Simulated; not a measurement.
# I: a listed cell, distorted in several ways

Aim: see how energy, forces, stress and gap of I answer to further strains and shifts, swapped elements, distortions that keep the symmetry. Nothing is relaxed unless a step says so.

Computed with an electronic-structure code (DFT PBE, scalar-relativistic, plane waves, PAW, unless a step's input says otherwise).

### 1 Starting point

It takes space group I4/mmm (No. 139, tetragonal). Conventional cell: a = 3.235 Å, b = 3.235 Å, c = 8.530 Å, α = 90.00°, β = 90.00°, γ = 90.00°. Around I (site symmetry 4/mmm) lie 4 I at 3.23 Å.

Structure file:

```cif
data_structure
_symmetry_space_group_name_H-M 'P 1'
_symmetry_Int_Tables_number 1
_cell_length_a 4.8395
_cell_length_b 4.8395
_cell_length_c 4.8395
_cell_angle_alpha 140.950
_cell_angle_beta 140.950
_cell_angle_gamma 56.414
_cell_volume 44.63
loop_
_atom_site_label
_atom_site_type_symbol
_atom_site_fract_x
_atom_site_fract_y
_atom_site_fract_z
_atom_site_occupancy
I1 I 0.00000 0.00000 0.00000 1
```

The structure comes from the Materials Project (structure only).

### 2 One element swapped, cell strained: I → Br, first probe

Against the listed cell: Br takes all sites of I, and lengths are scaled by 0.918 as a first guess of the size; strain xx, yy, zz, yz, xz, xy = -3.3, -3.3, -3.3, +0.0, +0.0, +0.0 %.

File input.yaml:

```yaml
crystal:
  lattice:
    - [-1.4362631796, 1.4362631796, 3.7870499714]
    - [1.4362631796, -1.4362631796, 3.7870499714]
    - [1.4362631796, 1.4362631796, -3.7870499714]
  atoms:
    - { symbol: Br, position: [0.0, 0.0, 0.0] }
basis:
  ecutwfc: 420
kpoints:
  mp_grid: { grid: [8, 8, 8] }
hamiltonian:
  xc: pbe
scf:
  occupations: { method: gaussian, width: 0.1 }
output:
  forces: true
  stress: true
  eigenvalues: true
```

Launch:

```console
$ dft run input.yaml --threads 1 --pin off --max-ram 1331MiB --backend cpu --events-out ev --progress --plain --runs-dir out
```

Output:

```text
[... 30 lines left out ...]
SCF 1 converged in 6 iterations: F = -2782.952864 eV  dr2 = 5.08e-9
SCF converged after 6 iterations
Free energy (F): -2782.952864 eV
Harris-Foulkes:  -2782.952864 eV  (|F-HF|=2.91e-9)
Internal energy: -2782.946424 eV  (E = F + TS)
E sigma→0 (E₀):  -2782.949644 eV
Entropy (-TS):   -0.006440 eV (-6.440 meV/atom)
Fermi energy:    2.833179 eV
--- Per-component energies (eV) ---
  E_band       = -22.279295
  E_kinetic    = 131.091730
  E_local      = -219.573893  (includes V_loc(G=0)·N_el)
  E_nonlocal   = 70.219635
  E_hartree    = 54.564661
  E_xc         = -262.485790
  E_vxc        = -101.098667  (∫ρ·V_xc dr)
  E_paw        = -2247.065043  (= ΣΔE_a)
  E_vpaw       = -12.046997  (= ΣTr[D̂ρ^β])
  E_aug_tail   = -0.000000  (compensation charges beyond the density's cutoff)
  E_ewald      = -309.697724
  E_smearing   = -0.006440  (= −TS)
  E_closure    = 0.000000  (closes the sum)
  Σ components = -2782.952864   (vs F -2782.952864, Δ=0.00e0)
--- Forces (eV/Å), atoms counted from 1 ---
  atom   1  Br     0.00000000     0.00000000     0.00000000
  max |Σ_I F_I| component: 7.89e-31 eV/Å
--- Stress (GPa, compression-positive) ---
        0.100876       0.000000      -0.000000
        0.000000       0.100876      -0.000000
        0.000000      -0.000000       0.756699
  P = ⅓ Tr σ = 0.3195 GPa (3.195 kbar)
--- Band table (eV; the first three rows and the last of 59) ---
  k-point 0: bands = ["-13.1719", "0.4317", "3.7534", "3.7534", "8.1225", "12.7232", "13.0265", "18.9680"]
  k-point 1: bands = ["-12.8257", "0.7041", "2.4725", "2.5564", "8.8203", "14.8146", "14.8638", "15.6422"]
  k-point 2: bands = ["-11.8948", "0.4798", "0.6244", "1.3738", "10.3959", "13.6428", "13.7155", "14.4764"]
  k-point 58: bands = ["-13.0185", "-1.2254", "3.6495", "3.6495", "12.2565", "12.3390", "13.6581", "18.4944"]
```

Run time: 1.8 s. Hardware: 1 thread of an x86-64 CPU, shared host; peak memory 0.29 GiB.

### 3 Substitution of an element, cell strained: I → Br

Edit input.yaml of step 2 so:

```diff
@@ -10,3 +10,3 @@
 kpoints:
-  mp_grid: { grid: [8, 8, 8] }
+  mp_grid: { grid: [20, 20, 20] }
 hamiltonian:
```

Launch:

```console
$ dft run input.yaml --threads 1 --pin off --max-ram 1331MiB --backend cpu --events-out ev --progress --plain --runs-dir out
```

Output, shortened:

```text
Warning: RAYON_NUM_THREADS=1 ignored (pool sized by the plan → 1); use --threads N
[...]
Pseudopotentials: kind: paw
Pseudopotential: Br, paw, valence charge 7, recommended cutoff 420 eV (normal), Br.paw
Functional definition: PBE
[...]
Crystal: 1 atoms, lattice volume = 31.248 Å³
Basis set: ecut = 420 eV, 609 PW (Γ), FFT grids on a1+a3, a2+a3, a3, exchange–correlation on 40×40×60 points (8 copies of the dense FFT grid, shifted against one another)
Bands: 8, of which v1, the nominal top of the filled ones, is band 4 counted from 1 (3 counted from 0)
Symmetry: 16 space group operations
Space group: I4/mmm (ITA 139), of the structure as read, at distance tolerance 3.1e-5 Å
k-points: 641 of 8000
[...]
SCF iter   1: F=—  HF=-2782.993342 eV  |F-HF|=—  |Δ(HF+E_count)|=         —  Δρ=8.37e-4  dr2=1.35e-4  ethr=1.77e-3  ⟨swp⟩=7.6  Hψ=46325  notcnv=0
[...]
SCF iter   6: F=-2782.993306 eV  HF=-2782.993306 eV  |F-HF|=5.25e-8  |Δ(HF+E_count)|=   1.67e-8  Δρ=1.67e-5  dr2=9.53e-8  ethr=1.43e-9  ⟨swp⟩=5.4  Hψ=24362  notcnv=0
[...]
SCF converged after 6 iterations
Free energy (F): -2782.993306 eV
[...]
E sigma→0 (E₀):  -2782.991271 eV
Entropy (-TS):   -0.004070 eV (-4.070 meV/atom)
Fermi energy:    2.868949 eV
[...]
--- Forces (eV/Å), atoms counted from 1 ---
  atom   1  Br     0.00000000    -0.00000000     0.00000000
[...]
--- Stress (GPa, compression-positive) ---
       -0.145997       0.000000       0.000000
        0.000000      -0.145997       0.000000
        0.000000       0.000000       0.784292
  P = ⅓ Tr σ = 0.1641 GPa (1.641 kbar)
--- Band table (eV; the first three rows and the last of 641) ---
  k-point 0: bands = ["-13.1708", "0.4328", "3.7551", "3.7551", "8.1234", "12.7212", "13.0288", "18.9698"]
[...]
```

Wall time 15 s (1 thread of an x86-64 CPU, shared host); peak memory 0.46 GiB.

### 4 A distortion that keeps the symmetry

What differs from the listed cell: strain xx, yy, zz, yz, xz, xy = +1.7, +1.7, -4.3, +0.0, +0.0, +0.0 %.

File input.yaml:

```yaml
crystal:
  lattice:
    - [-1.6453894651, 1.6453894651, 4.0825727542]
    - [1.6453894651, -1.6453894651, 4.0825727542]
    - [1.6453894651, 1.6453894651, -4.0825727542]
  atoms:
    - { symbol: I, position: [0.0, 0.0, 0.0] }
basis:
  ecutwfc: 420
kpoints:
  mp_grid: { grid: [18, 18, 18] }
hamiltonian:
  xc: pbe
scf:
  occupations: { method: gaussian, width: 0.1 }
output:
  forces: true
  stress: true
  eigenvalues: true
```

Launch:

```console
$ dft run input.yaml --threads 1 --pin off --max-ram 1331MiB --backend cpu --events-out ev --progress --plain --runs-dir out
```

Output, shortened:

```text
Warning: RAYON_NUM_THREADS=1 ignored (pool sized by the plan → 1); use --threads N
[...]
[... 1 set-up line as earlier in the session ...]
Pseudopotential: I, paw, valence charge 17, recommended cutoff 420 eV (normal), I.paw
[... 1 set-up line as earlier in the session ...]
[...]
Crystal: 1 atoms, lattice volume = 44.211 Å³
Basis set: ecut = 420 eV, 865 PW (Γ), FFT grids on a1+a3, a2+a3, a3, exchange–correlation on 48×48×64 points (8 copies of the dense FFT grid, shifted against one another)
Bands: 13, of which v1, the nominal top of the filled ones, is band 9 counted from 1 (8 counted from 0)
[... 1 set-up line as earlier in the session ...]
Space group: I4/mmm (ITA 139), of the structure as read, at distance tolerance 3.5e-5 Å
k-points: 480 of 5832
[...]
SCF iter   1: F=—  HF=-7512.792849 eV  |F-HF|=—  |Δ(HF+E_count)|=         —  Δρ=5.62e-4  dr2=1.42e-4  ethr=1.77e-3  ⟨swp⟩=6.0  Hψ=41530  notcnv=0
[...]
SCF iter   6: F=-7512.792798 eV  HF=-7512.792798 eV  |F-HF|=3.60e-10  |Δ(HF+E_count)|=   1.91e-8  Δρ=1.21e-6  dr2=7.25e-10  ethr=8.76e-11  ⟨swp⟩=4.6  Hψ=29864  notcnv=0
[...]
SCF converged after 6 iterations
Free energy (F): -7512.792798 eV
[...]
E sigma→0 (E₀):  -7512.790900 eV
Entropy (-TS):   -0.003796 eV (-3.796 meV/atom)
Fermi energy:    4.725295 eV
[...]
--- Forces (eV/Å), atoms counted from 1 ---
  atom   1  I      0.00000000     0.00000000     0.00000000
[...]
--- Stress (GPa, compression-positive) ---
       -1.530265       0.000000      -0.000000
        0.000000      -1.530265      -0.000000
       -0.000000      -0.000000       0.392981
  P = ⅓ Tr σ = -0.8892 GPa (-8.892 kbar)
--- Band table (eV; the first three rows and the last of 480) ---
  k-point 0: bands = ["-40.3425", "-40.3271", "-40.1207", "-40.1207", "-40.0588", "-8.6375", "2.9770", "5.6173", "5.6173", "9.4212", "12.4224", "12.9137", "17.1727"]
[...]
```

Wall time 20 s (1 thread of an x86-64 CPU, shared host); peak memory 0.53 GiB.

### 5 One element swapped, cell strained: I → Br, first probe

Against the listed cell: Br takes all sites of I, and lengths are scaled by 0.918 as a first guess of the size; strain xx, yy, zz, yz, xz, xy = +2.2, +2.2, +2.2, +0.0, +0.0, +0.0 %.

File input.yaml:

```yaml
crystal:
  lattice:
    - [-1.5176005967, 1.5176005967, 4.0015154451]
    - [1.5176005967, -1.5176005967, 4.0015154451]
    - [1.5176005967, 1.5176005967, -4.0015154451]
  atoms:
    - { symbol: Br, position: [0.0, 0.0, 0.0] }
basis:
  ecutwfc: 420
kpoints:
  mp_grid: { grid: [8, 8, 8] }
hamiltonian:
  xc: pbe
scf:
  occupations: { method: gaussian, width: 0.1 }
output:
  forces: true
  stress: true
  eigenvalues: true
```

Launch:

```console
$ dft run input.yaml --threads 1 --pin off --max-ram 1331MiB --backend cpu --events-out ev --progress --plain --runs-dir out
```

Output, shortened:

```text
Warning: RAYON_NUM_THREADS=1 ignored (pool sized by the plan → 1); use --threads N
[...]
[... 3 set-up lines as earlier in the session ...]
[...]
Crystal: 1 atoms, lattice volume = 36.864 Å³
Basis set: ecut = 420 eV, 729 PW (Γ), FFT grids on a1+a3, a2+a3, a3, exchange–correlation on 48×48×64 points (8 copies of the dense FFT grid, shifted against one another)
Bands: 8, of which v1, the nominal top of the filled ones, is band 4 counted from 1 (3 counted from 0)
[... 1 set-up line as earlier in the session ...]
Space group: I4/mmm (ITA 139), of the structure as read, at distance tolerance 3.3e-5 Å
k-points: 59 of 512
[...]
SCF iter   1: F=—  HF=-2782.894095 eV  |F-HF|=—  |Δ(HF+E_count)|=         —  Δρ=8.39e-4  dr2=1.62e-4  ethr=1.77e-3  ⟨swp⟩=7.5  Hψ=4187  notcnv=0
[...]
SCF iter   6: F=-2782.894295 eV  HF=-2782.894295 eV  |F-HF|=1.59e-11  |Δ(HF+E_count)|=  7.07e-10  Δρ=5.22e-7  dr2=9.55e-11  ethr=2.49e-11  ⟨swp⟩=3.5  Hψ=2066  notcnv=0
[...]
SCF converged after 6 iterations
Free energy (F): -2782.894295 eV
[...]
E sigma→0 (E₀):  -2782.890854 eV
Entropy (-TS):   -0.006882 eV (-6.882 meV/atom)
Fermi energy:    0.976336 eV
[...]
--- Forces (eV/Å), atoms counted from 1 ---
  atom   1  Br    -0.00000000     0.00000000     0.00000000
[...]
--- Stress (GPa, compression-positive) ---
       -4.699729      -0.000000       0.000000
       -0.000000      -4.699729       0.000000
        0.000000       0.000000       0.296056
  P = ⅓ Tr σ = -3.0345 GPa (-30.345 kbar)
--- Band table (eV; the first three rows and the last of 59) ---
  k-point 0: bands = ["-14.0232", "-0.8109", "1.6721", "1.6721", "6.6024", "10.9230", "11.1379", "16.6651"]
[...]
```

Wall time 1.7 s (1 thread of an x86-64 CPU, shared host); peak memory 0.3 GiB.

### 6 Substitution of an element, cell strained: I → Br

Edit input.yaml of step 5 so:

```diff
@@ -10,3 +10,3 @@
 kpoints:
-  mp_grid: { grid: [8, 8, 8] }
+  mp_grid: { grid: [20, 20, 20] }
 hamiltonian:
@@ -19 +19,2 @@
   eigenvalues: true
+  populations: true
```

Launch:

```console
$ dft run input.yaml --threads 1 --pin off --max-ram 1331MiB --backend cpu --events-out ev --progress --plain --runs-dir out
```

Output, shortened:

```text
Warning: RAYON_NUM_THREADS=1 ignored (pool sized by the plan → 1); use --threads N
[...]
[... 3 set-up lines as earlier in the session ...]
[...]
Crystal: 1 atoms, lattice volume = 36.864 Å³
Basis set: ecut = 420 eV, 729 PW (Γ), FFT grids on a1+a3, a2+a3, a3, exchange–correlation on 48×48×64 points (8 copies of the dense FFT grid, shifted against one another)
Bands: 8, of which v1, the nominal top of the filled ones, is band 4 counted from 1 (3 counted from 0)
[... 2 set-up lines as earlier in the session ...]
k-points: 641 of 8000
[...]
SCF iter   1: F=—  HF=-2782.929162 eV  |F-HF|=—  |Δ(HF+E_count)|=         —  Δρ=8.45e-4  dr2=1.74e-4  ethr=1.77e-3  ⟨swp⟩=7.7  Hψ=46229  notcnv=0
[...]
SCF iter   6: F=-2782.929209 eV  HF=-2782.929209 eV  |F-HF|=1.09e-11  |Δ(HF+E_count)|=  3.88e-10  Δρ=4.59e-7  dr2=6.57e-11  ethr=9.75e-12  ⟨swp⟩=3.0  Hψ=20588  notcnv=0
[...]
SCF converged after 6 iterations
Free energy (F): -2782.929209 eV
[...]
E sigma→0 (E₀):  -2782.926532 eV
Entropy (-TS):   -0.005354 eV (-5.354 meV/atom)
Fermi energy:    0.994458 eV
[...]
--- Forces (eV/Å), atoms counted from 1 ---
  atom   1  Br     0.00000000     0.00000000     0.00000000
[...]
--- Stress (GPa, compression-positive) ---
       -4.936843      -0.000000       0.000000
       -0.000000      -4.936843      -0.000000
        0.000000      -0.000000       0.302890
  P = ⅓ Tr σ = -3.1903 GPa (-31.903 kbar)
--- Band table (eV; the first three rows and the last of 641) ---
  k-point 0: bands = ["-14.0233", "-0.8107", "1.6728", "1.6728", "6.6032", "10.9252", "11.1347", "16.6665"]
[...]
--- Löwdin populations: 1 site ---
  site symbol       q [e]
     0     Br      6.9837
  spilling = 0.002322 (of n_electrons = 7.000000)
```

Run time: 15 s. Hardware: 1 thread of an x86-64 CPU, shared host; peak memory 0.48 GiB.

Per atom:

| atom | Löwdin electrons |
| --- | --- |
| Br1 | 6.98 |

[end of part 1 of 2]
